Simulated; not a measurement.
# SrLaGaO4: lattice vibrations and screening, part 2 of 3

Aim: for SrLaGaO4, relax the cell, tighten the relaxation for response calculations and get the zone-centre modes.

DFT PBE, scalar-relativistic, plane waves, PAW.

### Step 4. A stricter relaxation

Response runs need a geometry at rest under their own mesh and occupations; hence this stricter relaxation.

File input.yaml:

```yaml
crystal:
  lattice:
    - [-1.9464658072, 1.9464658072, 6.3076221563]
    - [1.9464658072, -1.9464658072, 6.3076221563]
    - [1.9464658072, 1.9464658072, -6.3076221563]
  atoms:
    - { symbol: Sr, position: [0.6424516443, 0.6424516443, 0.0] }
    - { symbol: La, position: [0.3584378144, 0.3584378144, 0.0] }
    - { symbol: Ga, position: [0.0060733756, 0.0060733756, 0.0] }
    - { symbol: O, position: [0.9944295446, 0.4944295446, 0.5] }
    - { symbol: O, position: [0.4944295446, 0.9944295446, 0.5] }
    - { symbol: O, position: [0.834448822, 0.834448822, 0.0] }
    - { symbol: O, position: [0.1697292545, 0.1697292545, 0.0] }
basis:
  ecutwfc: 420
kpoints:
  mp_grid: { grid: [4, 4, 4] }
hamiltonian:
  xc: pbe
scf:
  occupations: { method: fixed }
output:
  forces: true
  stress: true
  eigenvalues: true
relax:
  adjacent_minimum: "off"
  f_tol: 0.001
  max_steps: 60
  cell: { stress_tol: 0.01 }
```

On the command line:

```console
$ dft run input.yaml --threads 1 --pin off --max-ram 2560MiB --backend cpu --events-out ev --progress --plain --runs-dir out
```

The program printed:

```text
Warning: RAYON_NUM_THREADS=1 ignored (pool sized by the plan → 1); use --threads N
basis.fft_grid_basis auto: the FFT boxes are laid along the combinations [[1, 0, 1], [0, 1, 1], [0, 0, 1]] of the cell's own vectors, 3.893, 3.893 and 6.882 Å long. The dense box has 27×27×48 points. Along the cell's own vectors, as sized, it would have 48×48×48, 3.16 times as many. Of the 8 symmetry operations that the crystal satisfies within crystal.symmetry.tolerance (time reversal apart; of a slab, those that keep its plane) the dense box along the cell's own vectors carries 8, and the one as laid loses 6 of those. basis.fft_grid_basis: typed keeps the cell's own vectors: state it where this run's energies or levels are differenced outside the engine with another run's, or held beside a run that keeps those vectors.
Engine: dft, x86_64-unknown-linux-gnu
Pseudopotentials: kind: paw
Pseudopotential: Sr, paw, valence charge 10, recommended cutoff 420 eV (normal), Sr.paw
Pseudopotential: La, paw, valence charge 11, recommended cutoff 420 eV (normal), La.paw
Pseudopotential: Ga, paw, valence charge 13, recommended cutoff 420 eV (normal), Ga.paw
Pseudopotential: O, paw, valence charge 6, recommended cutoff 420 eV (normal), O.paw
Functional definition: PBE
  parameter kappa = 0.804
  parameter beta = 0.06672455060314922
  exchange = pbe_x(kappa = kappa, mu = beta*pi^2/3)
  correlation = pbe_c(beta = beta)
Crystal: 7 atoms, lattice volume = 95.591 Å³
Basis set: ecut = 420 eV, 1905 PW (Γ), FFT grids on a1+a3, a2+a3, a3, exchange–correlation on 54×54×96 points (8 copies of the dense FFT grid, shifted against one another)
Bands: 36, of which v1, the nominal top of the filled ones, is band 29 counted from 1 (28 counted from 0)
Symmetry: 8 space group operations
Space group: I4mm (ITA 107), of the structure as read, at distance tolerance 4.6e-5 Å
k-points: 13 of 64 (time reversal used)
Non-local potential: Sr, projectors of the file, l = 0: 3, l = 1: 2, l = 2: 2
Non-local potential: La, projectors of the file, l = 0: 3, l = 1: 2, l = 2: 2, l = 3: 3
Non-local potential: Ga, projectors of the file, l = 0: 2, l = 1: 2, l = 2: 3, l = 3: 1
Non-local potential: O, projectors of the file, l = 0: 2, l = 1: 2, l = 2: 1
PAW form: soft (Blöchl's): semilocal exchange-correlation on the pseudo side does not see the compensation charge
PAW one-centre angular grid: Sr, 110 points (default); XC on 64 Gauss nodes
PAW one-centre angular grid: La, 590 points (default); XC on 64 Gauss nodes
PAW one-centre angular grid: Ga, 590 points (default); XC on 64 Gauss nodes
PAW one-centre angular grid: O, 110 points (default); XC on 64 Gauss nodes
Initial density: superposition of atomic densities (neutral atoms: chi_scale 0, normalization atom), corrected by the library's trained network
Initial wavefunctions: pseudopotential atomic-orbital guess
Functional: x = pbe(κ = 0.804, μ = 0.2195149727645171), c = pbe(β = 0.06672455060314922)
SCF iter   1: F=—  HF=-15856.012306 eV  |F-HF|=—  |Δ(HF+E_count)|=         —  Δρ=2.33e-3  dr2=4.76e-3  ethr=1.77e-3  ⟨swp⟩=5.5  Hψ=1951  notcnv=0  defer=40
preconditioner: auto → Resta (q_TF=auto, 2.510 Å⁻¹)  ε∞=5.3  [insulator: Δε(μ)=3.401 eV  Ē_g=13.387 eV  n_scr=32 (ndim 8)  ℏωp=27.9 eV  f_vac=0.006  ε∞_Penn≈5.3]
SCF iter   2: F=—  HF=-15856.012768 eV  |F-HF|=—  |Δ(HF+E_count)|=   4.62e-4  Δρ=1.34e-3  dr2=1.32e-3  ethr=8.21e-6  ⟨swp⟩=3.2  Hψ=916  notcnv=0  defer=65
SCF iter   3: F=—  HF=-15856.013110 eV  |F-HF|=—  |Δ(HF+E_count)|=   3.42e-4  Δρ=7.33e-4  dr2=5.85e-4  ethr=2.27e-6  ⟨swp⟩=2.7  Hψ=793  notcnv=0  defer=65
SCF iter   4: F=—  HF=-15856.013034 eV  |F-HF|=—  |Δ(HF+E_count)|=   7.65e-5  Δρ=1.65e-4  dr2=2.80e-5  ethr=1.01e-6  ⟨swp⟩=2.0  Hψ=763  notcnv=0  defer=64
SCF iter   5: F=—  HF=-15856.013074 eV  |F-HF|=—  |Δ(HF+E_count)|=   4.00e-5  Δρ=8.15e-5  dr2=5.67e-6  ethr=4.83e-8  ⟨swp⟩=2.0  Hψ=774  notcnv=0  defer=58
SCF iter   6: F=—  HF=-15856.013075 eV  |F-HF|=—  |Δ(HF+E_count)|=   9.49e-7  Δρ=2.96e-5  dr2=8.32e-7  ethr=9.77e-9  ⟨swp⟩=2.0  Hψ=789  notcnv=0  defer=65
SCF iter   7: F=-15856.013075 eV  HF=-15856.013075 eV  |F-HF|=6.97e-8  |Δ(HF+E_count)|=   3.10e-7  Δρ=8.85e-6  dr2=6.54e-8  ethr=1.72e-10  ⟨swp⟩=10.4  Hψ=2766  notcnv=0
SCF 1 converged in 7 iterations: F = -15856.013075 eV  dr2 = 6.54e-8
relax step   1: F+E_penalty+E_count = -15856.01307528 eV  Δ(F+E_penalty+E_count) = +0.000e0 eV  max|allowed force component| = 3.108e-3 eV/Å  Δτ_max = 0.0000 Å  P = -0.011 GPa  Ω = 95.591 Å³  (7 SCF iters, dr2 threshold 1.00e-7 eV, accepted)
Crystal: 7 atoms, lattice volume = 95.587 Å³
Initial density: handed on by an earlier stage of this run
Initial wavefunctions: those handed on with the density
iter 1 solved again at ethr=1.78e-8 eV; its pass at ethr=3.10e-3 eV (dr2=1.03e-5 eV) is discarded
SCF iter   1: F=—  HF=-15856.013046 eV  |F-HF|=—  |Δ(HF+E_count)|=         —  Δρ=8.59e-5  dr2=1.14e-5  ethr=1.78e-8  ⟨swp⟩=2.2  Hψ=1751  notcnv=0  defer=10
preconditioner: auto → Resta (q_TF=auto, 2.510 Å⁻¹)  ε∞=5.4  [insulator: Δε(μ)=3.377 eV  Ē_g=13.325 eV  n_scr=32 (ndim 8)  ℏωp=27.9 eV  f_vac=0.008  ε∞_Penn≈5.4]
SCF iter   2: F=—  HF=-15856.013088 eV  |F-HF|=—  |Δ(HF+E_count)|=   4.20e-5  Δρ=4.06e-5  dr2=2.10e-6  ethr=1.78e-8  ⟨swp⟩=2.0  Hψ=735  notcnv=0  defer=10
SCF iter   3: F=—  HF=-15856.013085 eV  |F-HF|=—  |Δ(HF+E_count)|=   3.89e-6  Δρ=2.08e-5  dr2=6.38e-7  ethr=3.63e-9  ⟨swp⟩=2.0  Hψ=747  notcnv=0  defer=10
SCF iter   4: F=—  HF=-15856.013084 eV  |F-HF|=—  |Δ(HF+E_count)|=   1.11e-7  Δρ=5.71e-6  dr2=2.83e-8  ethr=1.10e-9  ⟨swp⟩=2.0  Hψ=718  notcnv=0  defer=10
SCF iter   5: F=—  HF=-15856.013084 eV  |F-HF|=—  |Δ(HF+E_count)|=   4.44e-9  Δρ=3.49e-6  dr2=9.80e-9  ethr=4.89e-11  ⟨swp⟩=2.0  Hψ=771  notcnv=0  defer=10
SCF iter   6: F=-15856.013084 eV  HF=-15856.013084 eV  |F-HF|=1.62e-10  |Δ(HF+E_count)|=   1.18e-9  Δρ=7.90e-7  dr2=4.05e-10  ethr=1.04e-12  ⟨swp⟩=6.8  Hψ=2761  notcnv=0
SCF 2 converged in 6 iterations: F = -15856.013084 eV  dr2 = 4.05e-10
relax step   2: F+E_penalty+E_count = -15856.01308444 eV  Δ(F+E_penalty+E_count) = -9.167e-6 eV  max|allowed force component| = 1.229e-2 eV/Å  Δτ_max = 0.0008 Å  P = -0.006 GPa  Ω = 95.587 Å³  energy of the carried Pulay correction = +1.349e-5 eV  (6 SCF iters, dr2 threshold 6.04e-10 eV, rejected (line search))
iter 1 solved again at ethr=8.53e-9 eV; its pass at ethr=3.10e-3 eV (dr2=4.95e-6 eV) is discarded
SCF iter   1: F=—  HF=-15856.013065 eV  |F-HF|=—  |Δ(HF+E_count)|=         —  Δρ=6.01e-5  dr2=5.50e-6  ethr=8.53e-9  ⟨swp⟩=2.3  Hψ=1769  notcnv=0
preconditioner: auto → Resta (q_TF=auto, 2.510 Å⁻¹)  ε∞=5.4  [insulator: Δε(μ)=3.381 eV  Ē_g=13.327 eV  n_scr=32 (ndim 8)  ℏωp=27.9 eV  f_vac=0.009  ε∞_Penn≈5.4]
SCF iter   2: F=—  HF=-15856.013093 eV  |F-HF|=—  |Δ(HF+E_count)|=   2.79e-5  Δρ=2.76e-5  dr2=1.01e-6  ethr=8.53e-9  ⟨swp⟩=2.0  Hψ=754  notcnv=0
SCF iter   3: F=—  HF=-15856.013093 eV  |F-HF|=—  |Δ(HF+E_count)|=   2.36e-7  Δρ=1.41e-5  dr2=3.08e-7  ethr=1.75e-9  ⟨swp⟩=2.0  Hψ=748  notcnv=0
SCF iter   4: F=—  HF=-15856.013093 eV  |F-HF|=—  |Δ(HF+E_count)|=   7.01e-8  Δρ=3.74e-6  dr2=1.39e-8  ethr=5.31e-10  ⟨swp⟩=2.0  Hψ=733  notcnv=0
SCF iter   5: F=—  HF=-15856.013093 eV  |F-HF|=—  |Δ(HF+E_count)|=   2.44e-9  Δρ=2.25e-6  dr2=4.02e-9  ethr=2.40e-11  ⟨swp⟩=2.0  Hψ=779  notcnv=0
SCF iter   6: F=—  HF=-15856.013093 eV  |F-HF|=—  |Δ(HF+E_count)|=  8.24e-10  Δρ=6.01e-7  dr2=2.54e-10  ethr=6.94e-12  ⟨swp⟩=2.0  Hψ=790  notcnv=0
SCF iter   7: F=—  HF=-15856.013093 eV  |F-HF|=—  |Δ(HF+E_count)|=  9.46e-11  Δρ=3.13e-7  dr2=7.85e-11  ethr=1.00e-12  ⟨swp⟩=2.6  Hψ=702  notcnv=0
SCF iter   8: F=—  HF=-15856.013093 eV  |F-HF|=—  |Δ(HF+E_count)|=  3.64e-12  Δρ=9.90e-8  dr2=8.09e-12  ethr=1.00e-12  ⟨swp⟩=1.9  Hψ=473  notcnv=0
SCF iter   9: F=-15856.013093 eV  HF=-15856.013093 eV  |F-HF|=0.00e0  |Δ(HF+E_count)|=  1.82e-12  Δρ=2.94e-8  dr2=6.78e-13  ethr=1.00e-12  ⟨swp⟩=8.5  Hψ=2700  notcnv=0
SCF 3 converged in 9 iterations: F = -15856.013093 eV  dr2 = 6.78e-13
relax step   3: F+E_penalty+E_count = -15856.01309275 eV  Δ(F+E_penalty+E_count) = -1.747e-5 eV  max|allowed force component| = 9.846e-4 eV/Å  Δτ_max = 0.0002 Å  P = -0.004 GPa  Ω = 95.587 Å³  energy of the carried Pulay correction = +1.566e-5 eV  (9 SCF iters, accepted)
Initial wavefunctions: pseudopotential atomic-orbital guess (no wavefunctions were taken with the density)
iter 1 solved again at ethr=2.11e-7 eV; its pass at ethr=3.10e-3 eV (dr2=1.23e-4 eV) is discarded
SCF iter   1: F=—  HF=-15856.013065 eV  |F-HF|=—  |Δ(HF+E_count)|=         —  Δρ=4.17e-6  dr2=8.95e-9  ethr=2.11e-7  ⟨swp⟩=4.0  Hψ=3304  notcnv=0  defer=65
eigensolver tolerance schedule: the retry pair's looser diagonalisation over-reported the residual by 13694.05 of it (diagonalisation noise at 13.96 of the residual, at the tolerance the schedule requests for it); recorded, not acted on — ethr = c·dr2/N_el stays at c = 1.0e-1
preconditioner: auto → Resta (q_TF=auto, 2.510 Å⁻¹)  ε∞=5.4  [insulator: Δε(μ)=3.380 eV  Ē_g=13.327 eV  n_scr=32 (ndim 8)  ℏωp=27.9 eV  f_vac=0.009  ε∞_Penn≈5.4]
SCF iter   2: F=—  HF=-15856.013093 eV  |F-HF|=—  |Δ(HF+E_count)|=   2.77e-5  Δρ=3.35e-6  dr2=7.75e-9  ethr=1.54e-11  ⟨swp⟩=4.0  Hψ=1379  notcnv=0  defer=57
SCF iter   3: F=—  HF=-15856.013093 eV  |F-HF|=—  |Δ(HF+E_count)|=  8.75e-10  Δρ=1.53e-6  dr2=1.35e-9  ethr=1.34e-11  ⟨swp⟩=2.0  Hψ=569  notcnv=0  defer=57
SCF iter   4: F=—  HF=-15856.013093 eV  |F-HF|=—  |Δ(HF+E_count)|=  5.64e-11  Δρ=9.08e-7  dr2=4.19e-10  ethr=2.33e-12  ⟨swp⟩=2.0  Hψ=489  notcnv=0  defer=57
SCF iter   5: F=—  HF=-15856.013093 eV  |F-HF|=—  |Δ(HF+E_count)|=  8.73e-11  Δρ=6.78e-7  dr2=2.36e-10  ethr=1.00e-12  ⟨swp⟩=1.0  Hψ=440  notcnv=0  defer=57
SCF iter   6: F=—  HF=-15856.013093 eV  |F-HF|=—  |Δ(HF+E_count)|=  4.00e-11  Δρ=5.21e-7  dr2=1.40e-10  ethr=1.00e-12  ⟨swp⟩=1.0  Hψ=440  notcnv=0  defer=57
SCF iter   7: F=—  HF=-15856.013093 eV  |F-HF|=—  |Δ(HF+E_count)|=  1.82e-11  Δρ=4.55e-7  dr2=1.08e-10  ethr=1.00e-12  ⟨swp⟩=1.0  Hψ=440  notcnv=0  defer=57
SCF iter   8: F=—  HF=-15856.013093 eV  |F-HF|=—  |Δ(HF+E_count)|=  1.27e-11  Δρ=3.91e-7  dr2=7.94e-11  ethr=1.00e-12  ⟨swp⟩=1.0  Hψ=440  notcnv=0  defer=57
SCF iter   9: F=—  HF=-15856.013093 eV  |F-HF|=—  |Δ(HF+E_count)|=  2.91e-11  Δρ=1.50e-7  dr2=1.14e-11  ethr=1.00e-12  ⟨swp⟩=1.0  Hψ=440  notcnv=0  defer=57
SCF iter  10: F=-15856.013093 eV  HF=-15856.013093 eV  |F-HF|=5.46e-12  |Δ(HF+E_count)|=  1.09e-11  Δρ=1.16e-8  dr2=1.24e-13  ethr=1.00e-12  ⟨swp⟩=11.5  Hψ=3224  notcnv=0
SCF 4 converged in 10 iterations: F = -15856.013093 eV  dr2 = 1.24e-13
relax step   4: F+E_penalty+E_count = -15856.01309275 eV  Δ(F+E_penalty+E_count) = +1.819e-12 eV  max|allowed force component| = 9.840e-4 eV/Å  Δτ_max = 0.0000 Å  P = -0.004 GPa  Ω = 95.587 Å³  stress off target by 7.28e-3 GPa  SCF on the basis re-selected at this cell (its energy is not comparable with the rows above)  (10 SCF iters)
basis re-selected at this cell: Δ(F+E_penalty+E_count) = +1.819e-12 eV, ΔP = -0.000 GPa vs the last step (what re-selecting the basis moved, of the pressure what is left beyond the Pulay correction that the steps carried, after the strain that the cell walked since its last selection, with what the two solves' SCF thresholds leave and, on support functions, any second-order correction that the steps lacked; it is no measure of the basis error at this ecutwfc). This SCF's stress stands 7.28e-3 GPa from its target on what of the cell is left free (relax.cell.stress_tol is 1.00e-2 GPa) and its largest allowed force component is 9.84e-4 eV/Å (relax.f_tol is 1.00e-3 eV/Å): within both
SCF converged after 10 iterations
Free energy (F): -15856.013093 eV
Harris-Foulkes:  -15856.013093 eV  (|F-HF|=5.46e-12)
Internal energy: -15856.013093 eV  (E = F + TS)
E sigma→0 (E₀):  -15856.013093 eV
Fermi energy:    9.544667 eV
--- Per-component energies (eV) ---
  E_band       = -33.706668
  E_kinetic    = 1257.596921
  E_local      = -4380.070158  (includes V_loc(G=0)·N_el)
  E_nonlocal   = 923.828087
  E_hartree    = 1794.445618
  E_xc         = -679.148874
  E_vxc        = -747.793015  (∫ρ·V_xc dr)
  E_paw        = -10742.675859  (= ΣΔE_a)
  E_vpaw       = -676.169389  (= ΣTr[D̂ρ^β])
  E_aug_tail   = 0.009661  (compensation charges beyond the density's cutoff)
  E_ewald      = -4029.998489
  E_smearing   = -0.000000  (= −TS)
  E_closure    = 0.000000  (closes the sum)
  Σ components = -15856.013093   (vs F -15856.013093, Δ=0.00e0)
--- Forces (eV/Å), atoms counted from 1 ---
  atom   1  Sr     0.00000000     0.00000000     0.00002205
  atom   2  La    -0.00000000     0.00000000     0.00098380
  atom   3  Ga     0.00000000     0.00000000     0.00028816
  atom   4  O      0.00000000     0.00000000    -0.00068432
  atom   5  O     -0.00000000     0.00000000    -0.00068432
  atom   6  O      0.00000000    -0.00000000    -0.00061649
  atom   7  O      0.00000000    -0.00000000     0.00068976
  max |Σ_I F_I| component: 1.35e-6 eV/Å
--- Stress (GPa, compression-positive) ---
       -0.007284      -0.000000       0.000000
       -0.000000      -0.007284       0.000000
        0.000000       0.000000       0.001671
  P = ⅓ Tr σ = -0.0043 GPa (-0.043 kbar)
--- Band table (eV; the first three rows and the last of 13) ---
  k-point 0: bands = ["-22.6818", "-20.5508", "-8.4113", "-6.9862", "-6.5973", "-6.1464", "-4.6944", "-4.6944", "-4.2293", "-4.1120", "-4.1120", "-3.6311", "-2.8804", "-2.8741", "-2.8741", "-2.1022", "-1.9294", "5.2422", "5.2422", "6.1525", "7.3410", "7.7461", "8.4299", "8.4299", "8.8743", "8.8743", "9.3516", "9.3516", "9.4214", "13.3611", "13.4883", "14.2392", "14.3039", "14.5141", "14.5141", "14.5702"]
  k-point 1: bands = ["-22.6595", "-20.4948", "-7.9913", "-7.2196", "-6.7850", "-6.4473", "-4.8269", "-4.5073", "-4.2889", "-4.1229", "-3.8885", "-3.4987", "-2.9018", "-2.8873", "-2.8850", "-2.5777", "-2.4306", "3.5669", "6.4828", "7.0361", "7.3165", "7.8571", "7.9106", "8.3395", "8.6180", "8.7786", "8.7807", "9.4213", "9.4953", "13.8907", "14.2139", "14.2902", "14.3341", "14.4328", "14.4721", "14.5013"]
  k-point 2: bands = ["-22.6387", "-20.4413", "-7.4598", "-7.4386", "-6.5440", "-6.2198", "-5.0081", "-4.8432", "-4.5754", "-4.1202", "-3.9591", "-3.7885", "-3.2473", "-2.9526", "-2.8768", "-2.8720", "-2.8200", "2.4912", "6.7938", "7.7440", "7.7514", "7.9884", "8.4650", "8.5201", "9.0686", "9.3216", "9.4421", "9.4539", "9.4663", "14.1234", "14.1648", "14.2548", "14.3492", "14.3622", "14.4234", "14.5259"]
  k-point 12: bands = ["-22.6806", "-20.5530", "-8.4877", "-6.9863", "-6.4699", "-6.0257", "-4.7143", "-4.7143", "-4.3250", "-4.0879", "-4.0879", "-3.4849", "-2.8804", "-2.8736", "-2.8736", "-2.4871", "-1.9295", "5.2682", "5.2682", "6.6155", "7.7196", "7.7961", "8.1710", "8.1710", "8.6549", "9.0336", "9.0336", "9.3556", "9.3556", "12.9249", "13.8114", "14.0956", "14.2948", "14.4847", "14.4847", "14.5815"]
--- Relaxed structure (3 steps of the walk, 2 accepted, 1 SCFs on fresh bases) ---
  F+E_penalty+E_count = -15856.01309275 eV   max|allowed force component| = 9.840e-4 eV/Å   (the final SCF, on the basis selected at the relaxed cell)
  cell:  # Å, volume = 95.5868 Å³
    - [-1.9464001492077165, 1.9464001492077165, 6.307738467021131]
    - [1.9464001492077165, -1.9464001492077165, 6.307738467021131]
    - [1.9464001492077165, 1.9464001492077165, -6.307738467021131]
  atoms:
    - { symbol: Sr, position: [0.6424700641198209, 0.6424700641198209, 1.431035551923177e-35] }
    - { symbol: La, position: [0.3584242247298562, 0.3584242247298562, -2.9479003731595364e-35] }
    - { symbol: Ga, position: [0.006078668416051838, 0.006078668416051838, -6.07746144022467e-36] }
    - { symbol: O, position: [0.9944157617514908, 0.49441576175149077, 0.49999999999999994] }
    - { symbol: O, position: [0.49441576175149077, 0.9944157617514908, 0.49999999999999994] }
    - { symbol: O, position: [0.8344606179362493, 0.8344606179362493, -3.398375461731739e-35] }
    - { symbol: O, position: [0.1697349012950404, 0.1697349012950404, 6.092765798841406e-36] }
```

Run time: 20 s. Hardware: 1 thread of Intel Xeon Platinum 8488C (Sapphire Rapids), shared host; peak memory 0.43 GiB.

Relaxation path:

| step | E - E(step 1) (eV/cell) | largest force component (eV/Å) | pressure (GPa) | volume (Å³) |
| --- | --- | --- | --- | --- |
| 1 | 0.0000 | 0.0031 | -0.01 | 95.59 |
| 2 | 0.0000 | 0.0123 | -0.01 | 95.59 |
| 3 | 0.0000 | 0.0010 | 0.00 | 95.59 |
| 4 | 0.0000 | 0.0010 | 0.00 | 95.59 |

Step 1 is the start. Step 4 repeats the geometry before it on a plane-wave basis chosen anew for that cell, so its energy need not be comparable with the rows above. Step 2 was tried and not accepted.

Lengths and angles in the start's conventional setting:

|  | before | after | change |
| --- | --- | --- | --- |
| a (Å) | 3.893 | 3.893 | 0.0 % |
| b (Å) | 3.893 | 3.893 | 0.0 % |
| c (Å) | 12.615 | 12.615 | 0.0 % |
| volume (Å³/atom) | 13.66 | 13.66 | 0.0 % |
| shortest distance (Å) | 1.952 | 1.952 | 0.0 % |
| space group (0.01 Å) | I4mm | I4mm | same |

The run keeps the 8 symmetry operations of the start, so it could not have lowered the symmetry.

(Part 2 of 3 ends here.)
